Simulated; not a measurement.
# Cm⁺ in [Rn] 5f7 7s2: an all-electron calculation

Aim: the levels, the sizes of the orbitals and the parts of the energy of the curium ion Cm+.

Method: Dirac Kohn-Sham, PBE, spin-unpolarised, spherical densities, finite nucleus; open shells fill j = l - 1/2 first. Code: a radial shooting solver on a logarithmic mesh, Libxc functionals.

## Step 1: Starting point

- element: curium (Z = 96)
- charge: +1
- electrons: 95
- configuration: [Rn] 5f7 7s2
- nuclear rms radius: 5.8153 fm

In the logs a row gives level, spin channel, occupation and eigenvalue; Etot, Ekin, Encl (electron-nucleus), Eh (Hartree) and Exc are energies, all in hartree; err is the last residual, it the number of iterations.

## Step 2: The run

The run's settings:

```text
Z 96
configuration [Rn] 5f7 7s2
relativity Dirac
functional pbe,pbe
spin unpolarised
j_filling energy
nucleus finite rms 5.8153 fm
c 137.035999084
```

The log of the run:

```text
1s1/2   1   2.0000       -4717.46489216
2s1/2   1   2.0000        -895.92730972
2p1/2   1   2.0000        -866.32150999
2p3/2   1   4.0000        -692.16559482
3s1/2   1   2.0000        -229.53883401
3p1/2   1   2.0000        -215.78623943
3p3/2   1   4.0000        -175.21211230
3d3/2   1   4.0000        -153.33820675
3d5/2   1   6.0000        -145.30917155
4s1/2   1   2.0000         -60.21495698
4p1/2   1   2.0000         -53.88373204
4p3/2   1   4.0000         -43.07887739
4d3/2   1   4.0000         -32.99038356
4d5/2   1   6.0000         -31.03223989
4f5/2   1   6.0000         -17.74973841
4f7/2   1   8.0000         -17.22107823
5s1/2   1   2.0000         -13.91361593
5p1/2   1   2.0000         -11.36676981
5p3/2   1   4.0000          -8.67903830
5d3/2   1   4.0000          -4.93263531
5d5/2   1   6.0000          -4.53138251
5f5/2   1   6.0000          -0.54625648
5f7/2   1   1.0000          -0.49509720
6s1/2   1   2.0000          -2.32063631
6p1/2   1   2.0000          -1.56558330
6p3/2   1   4.0000          -1.12748669
7s1/2   1   2.0000          -0.38492329
Etot -31339.307846234504
Ekin 39260.40366453862
Encl -81664.45030397669
Eh 11582.646053353086
Exc -517.9072601495241
err 9.299276624143992e-09
it 16
```

## Step 3: Orbitals and density

From the orbitals of this run (lengths in bohr):

| level | occupation | energy (eV) | <r> | outermost maximum (interpolated) | 90 % within | nodes |
| --- | --- | --- | --- | --- | --- | --- |
| 1s1/2 | 2 | -128369 | 0.01281 | 0.00751 | 0.0238 | 0 |
| 2s1/2 | 2 | -24379 | 0.05290 | 0.0455 | 0.0840 | 1 |
| 2p1/2 | 2 | -23574 | 0.04254 | 0.0320 | 0.0724 | 0 |
| 2p3/2 | 4 | -18834.8 | 0.05333 | 0.0415 | 0.0868 | 0 |
| 3s1/2 | 2 | -6246.1 | 0.1380 | 0.129 | 0.204 | 2 |
| 3p1/2 | 2 | -5871.8 | 0.1292 | 0.119 | 0.196 | 1 |
| 3p3/2 | 4 | -4767.8 | 0.1486 | 0.137 | 0.223 | 1 |
| 3d3/2 | 4 | -4172.5 | 0.1278 | 0.105 | 0.199 | 0 |
| 3d5/2 | 6 | -3954.1 | 0.1334 | 0.110 | 0.206 | 0 |
| 4s1/2 | 2 | -1638.5 | 0.2987 | 0.286 | 0.428 | 3 |
| 4p1/2 | 2 | -1466.3 | 0.2961 | 0.281 | 0.429 | 2 |
| 4p3/2 | 4 | -1172.2 | 0.3337 | 0.317 | 0.482 | 2 |
| 4d3/2 | 4 | -897.71 | 0.3287 | 0.304 | 0.486 | 1 |
| 4d5/2 | 6 | -844.43 | 0.3397 | 0.314 | 0.502 | 1 |
| 4f5/2 | 6 | -482.99 | 0.3250 | 0.264 | 0.501 | 0 |
| 4f7/2 | 8 | -468.61 | 0.3303 | 0.269 | 0.509 | 0 |
| 5s1/2 | 2 | -378.61 | 0.6143 | 0.587 | 0.866 | 4 |
| 5p1/2 | 2 | -309.31 | 0.6354 | 0.601 | 0.903 | 3 |
| 5p3/2 | 4 | -236.17 | 0.7151 | 0.673 | 1.02 | 3 |
| 5d3/2 | 4 | -134.22 | 0.7901 | 0.719 | 1.15 | 2 |
| 5d5/2 | 6 | -123.31 | 0.8178 | 0.742 | 1.19 | 2 |
| 6s1/2 | 2 | -63.148 | 1.348 | 1.24 | 1.91 | 5 |
| 6p1/2 | 2 | -42.602 | 1.499 | 1.34 | 2.16 | 4 |
| 6p3/2 | 4 | -30.680 | 1.746 | 1.54 | 2.53 | 4 |
| 5f5/2 | 6 | -14.864 | 1.209 | 0.912 | 1.94 | 1 |
| 5f7/2 | 1 | -13.472 | 1.247 | 0.930 | 2.01 | 1 |
| 7s1/2 | 2 | -10.474 | 3.488 | 3.09 | 5.02 | 6 |

The radial density on a logarithmic grid:

| r (bohr) | 4πr²ρ (e/bohr) |
| --- | --- |
| 0.000525 | 12.41 |
| 0.000842 | 23.26 |
| 0.00136 | 42.10 |
| 0.00218 | 70.77 |
| 0.00350 | 108.0 |
| 0.00560 | 142.2 |
| 0.00906 | 151.9 |
| 0.0145 | 135.7 |
| 0.0233 | 146.5 |
| 0.0376 | 187.2 |
| 0.0603 | 158.2 |
| 0.0967 | 177.0 |
| 0.155 | 141.0 |
| 0.251 | 132.6 |
| 0.402 | 76.79 |
| 0.644 | 43.99 |
| 1.04 | 21.79 |
| 1.67 | 8.600 |
| 2.67 | 1.869 |
| 4.29 | 0.4791 |
| 6.93 | 0.02434 |

Radial Coulomb (F) and exchange (G) integrals, eV:

| integral | shells | value |
| --- | --- | --- |
| F0 | 7s1/2, 7s1/2 | 7.028 |
| F0 | 7s1/2, 5f7/2 | 8.836 |
| G3 | 7s1/2, 5f7/2 | 0.565 |
| F0 | 7s1/2, 5f5/2 | 8.860 |
| G3 | 7s1/2, 5f5/2 | 0.529 |
| F0 | 7s1/2, 6p3/2 | 8.523 |
| G1 | 7s1/2, 6p3/2 | 1.061 |
| F0 | 5f7/2, 5f7/2 | 19.987 |
| F2 | 5f7/2, 5f7/2 | 9.805 |
| F4 | 5f7/2, 5f7/2 | 6.358 |

X-ray form factor f at sin θ/λ (1/Å): 0.05: 93.62, 0.15: 85.72, 0.25: 76.51, 0.4: 64.29, 0.6: 52.42, 1: 37.43, 1.5: 26.18.

## Step 4: Results

```
                        quantity                   value
                    total energy     -31339.3078 hartree
exchange-correlation share of it                  1.65 %
                            −T/E                  1.2528
          highest occupied level       7s1/2, -10.474 eV
    most extended occupied level  7s1/2, <r> = 3.49 bohr
 radius at density 0.001 e/bohr³               4.81 bohr
    maxima of the radial density                       4
         ionisation energy, NIST     12.4 (semi-emp.) eV
```

The radial density shows 4 maxima for 7 occupied principal shells; where shells overlap, one shows as a shoulder or not at all. Relativity lifts −T/E to 1.253. The top level binds by 10.474 eV, 84 % of the NIST ionisation energy of 12.4 eV; the potential of a semilocal functional falls off too fast, so its top eigenvalue is too shallow. Spin polarisation and multiplet splitting are left out.

The run behind this needed 0.28 s of wall time on one thread (processor not recorded).
